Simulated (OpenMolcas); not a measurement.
# Ag⁵⁺ among point charges: CASSCF and CASPT2 levels and susceptibility, part 2 of 2

Aim: the splitting of the states of Ag⁵⁺ in the field of 6 point charges, its lowest levels with spin-orbit coupling and its magnetic susceptibility.

OpenMolcas 26.06; ANO-RCC-VDZP, DKH2, active space 6 electrons in 5 orbitals (4d), orbitals: per spin and parity. Surroundings: 6 point charges of -1.7 e arranged as a trigonal antiprism (D3d), 2.37 Å from the ion, with a polar angle of 65.7° against the regular 54.74°. The steps go on from the part before.

### Step 7. CASPT2: IPEA 0.25, imaginary shift 0.1 (closed shells correlated: 4s 4p)

The input, a.inp:

```
>>> COPY JOB001 $Project.JobIph
&CASPT2
Multistate=5 1 2 3 4 5
NoMult
Frozen=8 6
IPEA=0.25
Imaginary=0.1
MaxIter=60
WThr=0.0 0.3 0.05
PrWF=0.5
NoMix
>>> COPY JOB002 $Project.JobIph
&CASPT2
Multistate=45 1 2 3 4 5 6 7 8 9 10 11 12 13 14 15 16 17 18 19 20 21 22
23 24 25 26 27 28 29 30 31 32 33 34 35 36 37 38 39 40 41 42 43 44 45
NoMult
Frozen=8 6
IPEA=0.25
Imaginary=0.1
MaxIter=60
WThr=0.0 0.3 0.05
PrWF=0.5
NoMix
>>> COPY JOB003 $Project.JobIph
&CASPT2
Multistate=50 1 2 3 4 5 6 7 8 9 10 11 12 13 14 15 16 17 18 19 20 21 22
23 24 25 26 27 28 29 30 31 32 33 34 35 36 37 38 39 40 41 42 43 44 45 46
47 48 49 50
NoMult
Frozen=8 6
IPEA=0.25
Imaginary=0.1
MaxIter=60
WThr=0.0 0.3 0.05
PrWF=0.5
NoMix
```

What it wrote:

```text
Orbital specifications:
      -----------------------

      Symmetry species                           1   2
                                                ag  au
      Frozen orbitals                            8   6
      Inactive orbitals                          1   3
      Active orbitals                            5   0
      Secondary orbitals                         7  13
      Deleted orbitals                           0   0
      Number of basis functions                 21  22
Type of calculation                        SS-CASPT2
      Fock operator                              state-specific
      IPEA shift                                 0.25
      Real shift                                 0.00
      Imaginary shift                            0.10
      The input orbitals will be transformed to quasi-canonical
Reference energy:       -5316.8639884911
      E2 (Non-variational):      -0.2107683956
      Shift correction:          -0.0000607824
      E2 (Variational):          -0.2108291780
      Total energy:           -5317.0748176691
      Residual norm:              0.0000000294
      Reference weight:           0.96641
      Contributions to the CASPT2 correlation energy
      Active & Virtual Only:         -0.0590671740
      One Inactive Excited:          -0.1046900040
      Two Inactive Excited:          -0.0470112176
Reference energy:       -5316.8558333242
      E2 (Non-variational):      -0.2110709802
      Shift correction:          -0.0000613322
      E2 (Variational):          -0.2111323124
      Total energy:           -5317.0669656366
      Residual norm:              0.0000000373
      Reference weight:           0.96627
      Contributions to the CASPT2 correlation energy
      Active & Virtual Only:         -0.0589966822
      One Inactive Excited:          -0.1049342386
      Two Inactive Excited:          -0.0471400593
::    CASPT2 Root  1     Total energy:  -5317.07481767
::    CASPT2 Root  2     Total energy:  -5317.06696564
::    CASPT2 Root  3     Total energy:  -5317.06687346
::    CASPT2 Root  4     Total energy:  -5317.04675821
::    CASPT2 Root  5     Total energy:  -5317.04683703
Orbital specifications:
      -----------------------

      Symmetry species                           1   2
                                                ag  au
      Frozen orbitals                            8   6
      Inactive orbitals                          1   3
      Active orbitals                            5   0
      Secondary orbitals                         7  13
      Deleted orbitals                           0   0
      Number of basis functions                 21  22
Type of calculation                        SS-CASPT2
      Fock operator                              state-specific
      IPEA shift                                 0.25
      Real shift                                 0.00
      Imaginary shift                            0.10
      The input orbitals will be transformed to quasi-canonical
Reference energy:       -5316.7554449408
      E2 (Non-variational):      -0.2142118022
      Shift correction:          -0.0000617827
      E2 (Variational):          -0.2142735849
      Total energy:           -5316.9697185257
      Residual norm:              0.0000005748
      Reference weight:           0.96581
      Contributions to the CASPT2 correlation energy
      Active & Virtual Only:         -0.0573535405
      One Inactive Excited:          -0.1138722239
      Two Inactive Excited:          -0.0429860379
Reference energy:       -5316.7554449404
      E2 (Non-variational):      -0.2141587094
      Shift correction:          -0.0000616905
      E2 (Variational):          -0.2142203999
      Total energy:           -5316.9696653403
      Residual norm:              0.0000005763
      Reference weight:           0.96583
      Contributions to the CASPT2 correlation energy
      Active & Virtual Only:         -0.0573546836
      One Inactive Excited:          -0.1138237578
      Two Inactive Excited:          -0.0429802681
::    CASPT2 Root  1     Total energy:  -5316.96971853
::    CASPT2 Root  2     Total energy:  -5316.96966534
::    CASPT2 Root  3     Total energy:  -5316.97033878
::    CASPT2 Root  4     Total energy:  -5316.96771940
::    CASPT2 Root  5     Total energy:  -5316.96765554
::    CASPT2 Root  6     Total energy:  -5316.96696731
::    CASPT2 Root  7     Total energy:  -5316.96428097
::    CASPT2 Root  8     Total energy:  -5316.96427674
::    CASPT2 Root  9     Total energy:  -5316.96081828
::    CASPT2 Root 10     Total energy:  -5316.96087403
::    CASPT2 Root 11     Total energy:  -5316.95726805
::    CASPT2 Root 12     Total energy:  -5316.96203149
::    CASPT2 Root 13     Total energy:  -5316.96206253
::    CASPT2 Root 14     Total energy:  -5316.96190878
::    CASPT2 Root 15     Total energy:  -5316.95449984
::    CASPT2 Root 16     Total energy:  -5316.95457181
::    CASPT2 Root 17     Total energy:  -5316.95281343
::    CASPT2 Root 18     Total energy:  -5316.95169054
::    CASPT2 Root 19     Total energy:  -5316.95132430
::    CASPT2 Root 20     Total energy:  -5316.95123732
::    CASPT2 Root 21     Total energy:  -5316.94663618
::    CASPT2 Root 22     Total energy:  -5316.94896030
::    CASPT2 Root 23     Total energy:  -5316.94102802
::    CASPT2 Root 24     Total energy:  -5316.94100718
::    CASPT2 Root 25     Total energy:  -5316.93433005
::    CASPT2 Root 26     Total energy:  -5316.93438059
::    CASPT2 Root 27     Total energy:  -5316.93025355
::    CASPT2 Root 28     Total energy:  -5316.93060972
::    CASPT2 Root 29     Total energy:  -5316.93060389
::    CASPT2 Root 30     Total energy:  -5316.92989077
Orbital specifications:
      -----------------------

      Symmetry species                           1   2
                                                ag  au
      Frozen orbitals                            8   6
      Inactive orbitals                          1   3
      Active orbitals                            5   0
      Secondary orbitals                         7  13
      Deleted orbitals                           0   0
      Number of basis functions                 21  22
Type of calculation                        SS-CASPT2
      Fock operator                              state-specific
      IPEA shift                                 0.25
      Real shift                                 0.00
      Imaginary shift                            0.10
      The input orbitals will be transformed to quasi-canonical
Reference energy:       -5316.7108486149
      E2 (Non-variational):      -0.2145934130
      Shift correction:          -0.0000616555
      E2 (Variational):          -0.2146550685
      Total energy:           -5316.9255036834
      Residual norm:              0.0000004044
      Reference weight:           0.96583
      Contributions to the CASPT2 correlation energy
      Active & Virtual Only:         -0.0563928017
      One Inactive Excited:          -0.1171527847
      Two Inactive Excited:          -0.0410478266
Reference energy:       -5316.7102386569
      E2 (Non-variational):      -0.2154032398
      Shift correction:          -0.0000624898
      E2 (Variational):          -0.2154657295
      Total energy:           -5316.9257043864
      Residual norm:              0.0000004126
      Reference weight:           0.96552
      Contributions to the CASPT2 correlation energy
      Active & Virtual Only:         -0.0563337659
      One Inactive Excited:          -0.1187519917
      Two Inactive Excited:          -0.0403174821
::    CASPT2 Root  1     Total energy:  -5316.92550368
::    CASPT2 Root  2     Total energy:  -5316.92570439
::    CASPT2 Root  3     Total energy:  -5316.91724748
::    CASPT2 Root  4     Total energy:  -5316.91717219
::    CASPT2 Root  5     Total energy:  -5316.91867012
::    CASPT2 Root  6     Total energy:  -5316.91606970
::    CASPT2 Root  7     Total energy:  -5316.91641364
::    CASPT2 Root  8     Total energy:  -5316.91217131
::    CASPT2 Root  9     Total energy:  -5316.91231120
::    CASPT2 Root 10     Total energy:  -5316.90986182
::    CASPT2 Root 11     Total energy:  -5316.90960638
::    CASPT2 Root 12     Total energy:  -5316.90816572
::    CASPT2 Root 13     Total energy:  -5316.90918206
::    CASPT2 Root 14     Total energy:  -5316.90211214
::    CASPT2 Root 15     Total energy:  -5316.90262504
::    CASPT2 Root 16     Total energy:  -5316.90188420
::    CASPT2 Root 17     Total energy:  -5316.90157566
::    CASPT2 Root 18     Total energy:  -5316.90034864
::    CASPT2 Root 19     Total energy:  -5316.90007274
::    CASPT2 Root 20     Total energy:  -5316.89864268
::    CASPT2 Root 21     Total energy:  -5316.89754312
::    CASPT2 Root 22     Total energy:  -5316.89762538
::    CASPT2 Root 23     Total energy:  -5316.89104467
::    CASPT2 Root 24     Total energy:  -5316.89442659
::    CASPT2 Root 25     Total energy:  -5316.89435947
::    CASPT2 Root 26     Total energy:  -5316.87841528
::    CASPT2 Root 27     Total energy:  -5316.87850479
::    CASPT2 Root 28     Total energy:  -5316.86938674
::    CASPT2 Root 29     Total energy:  -5316.86771584
::    CASPT2 Root 30     Total energy:  -5316.86643401
```

Time for this run: 5.7 s (1 thread of Intel Xeon Platinum 8488C (Sapphire Rapids), shared host).

SS-CASPT2: lowest energy less the reference's lowest, -0.2108 hartree; reference weights 0.958 to 0.966.

Spin-free states, with their symmetry labels:

| state | degeneracy | E (cm-1) | free-ion L (%) |
| --- | --- | --- | --- |
| 5A1 | 1 | 0 | D (100) |
| 5E | 2 | 1733 | D (100) |
| 5E | 2 | 6150 | D (100) |
| 3A2 | 1 | 22930 | H (75) |
| 3E | 2 | 23072 | H (87) |
| 3E | 2 | 23512 | H (90) |
| 3A1 | 1 | 23670 | H (85) |
| 3E | 2 | 24260 | H (80) |
| 3E | 2 | 24750 | P (50) |
| 3A2 | 1 | 24781 | F (48) |
| 3E | 2 | 25014 | H (77) |
| 3A2 | 1 | 25799 | H (91) |
| 3E | 2 | 26399 | F (62) |
| 3A1 | 1 | 26777 | F (57) |
| 3A2 | 1 | 27023 | F (70) |
| 3E | 2 | 27113 | P (40) |
| 3A2 | 1 | 27622 | F (58) |
| 3A1 | 1 | 28133 | G (57) |
| 3E | 2 | 29366 | G (65) |
| 3E | 2 | 30828 | G (72) |
| 3E | 2 | 31651 | G (84) |
| 3A1 | 1 | 31728 | G (80) |
| 3A2 | 1 | 31808 | G (70) |
| 1A2 | 1 | 32727 | I (96) |

With spin-orbit coupling:

```tsv
E (cm-1)	Degeneracy	Label	2S+1	g
0	1	A1	5	
160	2	E	5	0.00 0.00 3.56
670	2	E	5	0.00 0.00 7.07
2000	1	A2	5	
2010	1	A1	5	
3610	2	E	5	0.00 0.00 6.43
3880	2	E	5	0.00 0.00 4.23
4060	1	A2	5	
4640	2	E	5	0.00 0.00 7.38
5100	1	A1	5	
6090	2	E	5	0.00 0.00 8.14
7250	1	A2	5	
7310	1	A1	5	
8320	2	E	5	0.00 0.00 3.92
9270	2	E	5	0.00 0.00 0.07
10110	1	A1	5	
10170	1	A2	5	
22230	1	A1	3	
22470	2	E	3	0.00 0.00 1.54
22570	2	E	3	0.00 0.00 2.50
22890	1	A1	3	
23180	1	A2	3	
23540	2	E	3	0.00 0.00 6.97
23710	2	E	3	0.00 0.00 9.27
```

Powder χT (cm³ K/mol): 0.10 at 2 K, 0.24 at 5 K, 0.48 at 10 K, 0.95 at 20 K, 2.33 at 50 K, 3.71 at 100 K, 4.26 at 150 K, 4.52 at 200 K, 4.68 at 250 K, 4.79 at 300 K.

### Step 8. The methods side by side

A. CASSCF
B. SS-CASPT2, IPEA 0.25, imaginary shift 0.1 (closed shells correlated: 4s 4p)

| method | ground state | first state of that spin (cm-1) | first gap with spin-orbit (cm-1) | χT at 300 K |
| --- | --- | --- | --- | --- |
| A | 5A1 | 5E 1790 | 152.3 | 4.80 |
| B | 5A1 | 5E 1733 | 157.2 | 4.79 |

### Step 9. Summary of results

The summary covers parts 1 to 2.

| quantity | value |
| --- | --- |
| method | SS-CASPT2, IPEA 0.25, imaginary shift 0.1 (closed shells correlated: 4s 4p) |
| spin-free ground state | 5A1, 1-fold in its orbital part |
| first state of the same spin within the active space | 5E at 1730 cm⁻¹ |
| lowest level | 1-fold A1 |
| next level | 157.2 cm⁻¹ |
| χT at 300 K | 4.79 cm³ K/mol |
| effective moment at 300 K | 6.19 μB |

Cost by method:

| method | time of its own steps | time with the reference |
| --- | --- | --- |
| A. CASSCF | 27 s | 27 s |
| B. SS-CASPT2, IPEA 0.25, imaginary shift 0.1, +4s 4p | 5.7 s | 33 s |

Times are of one thread on a shared host.

In words: The spin-free ground state (5A1) comes to 100 % from free-ion D terms and keeps the highest spin of the shell. χT at 300 K is 4.79, against 3.01 cm³ K/mol for the spin alone, so orbital moment adds to it. An active space of the d shell alone favours high spin; real ions in strong fields can be low spin. CASPT2 does not keep the components of a term degenerate, and the means are used. The field of point charges can differ much from that of real complexes. With metal d orbitals alone active, the gaps between spin states are rough; where two lie within a few thousand cm-1, their order is open. This is an electrostatic model: the charges have no orbitals.
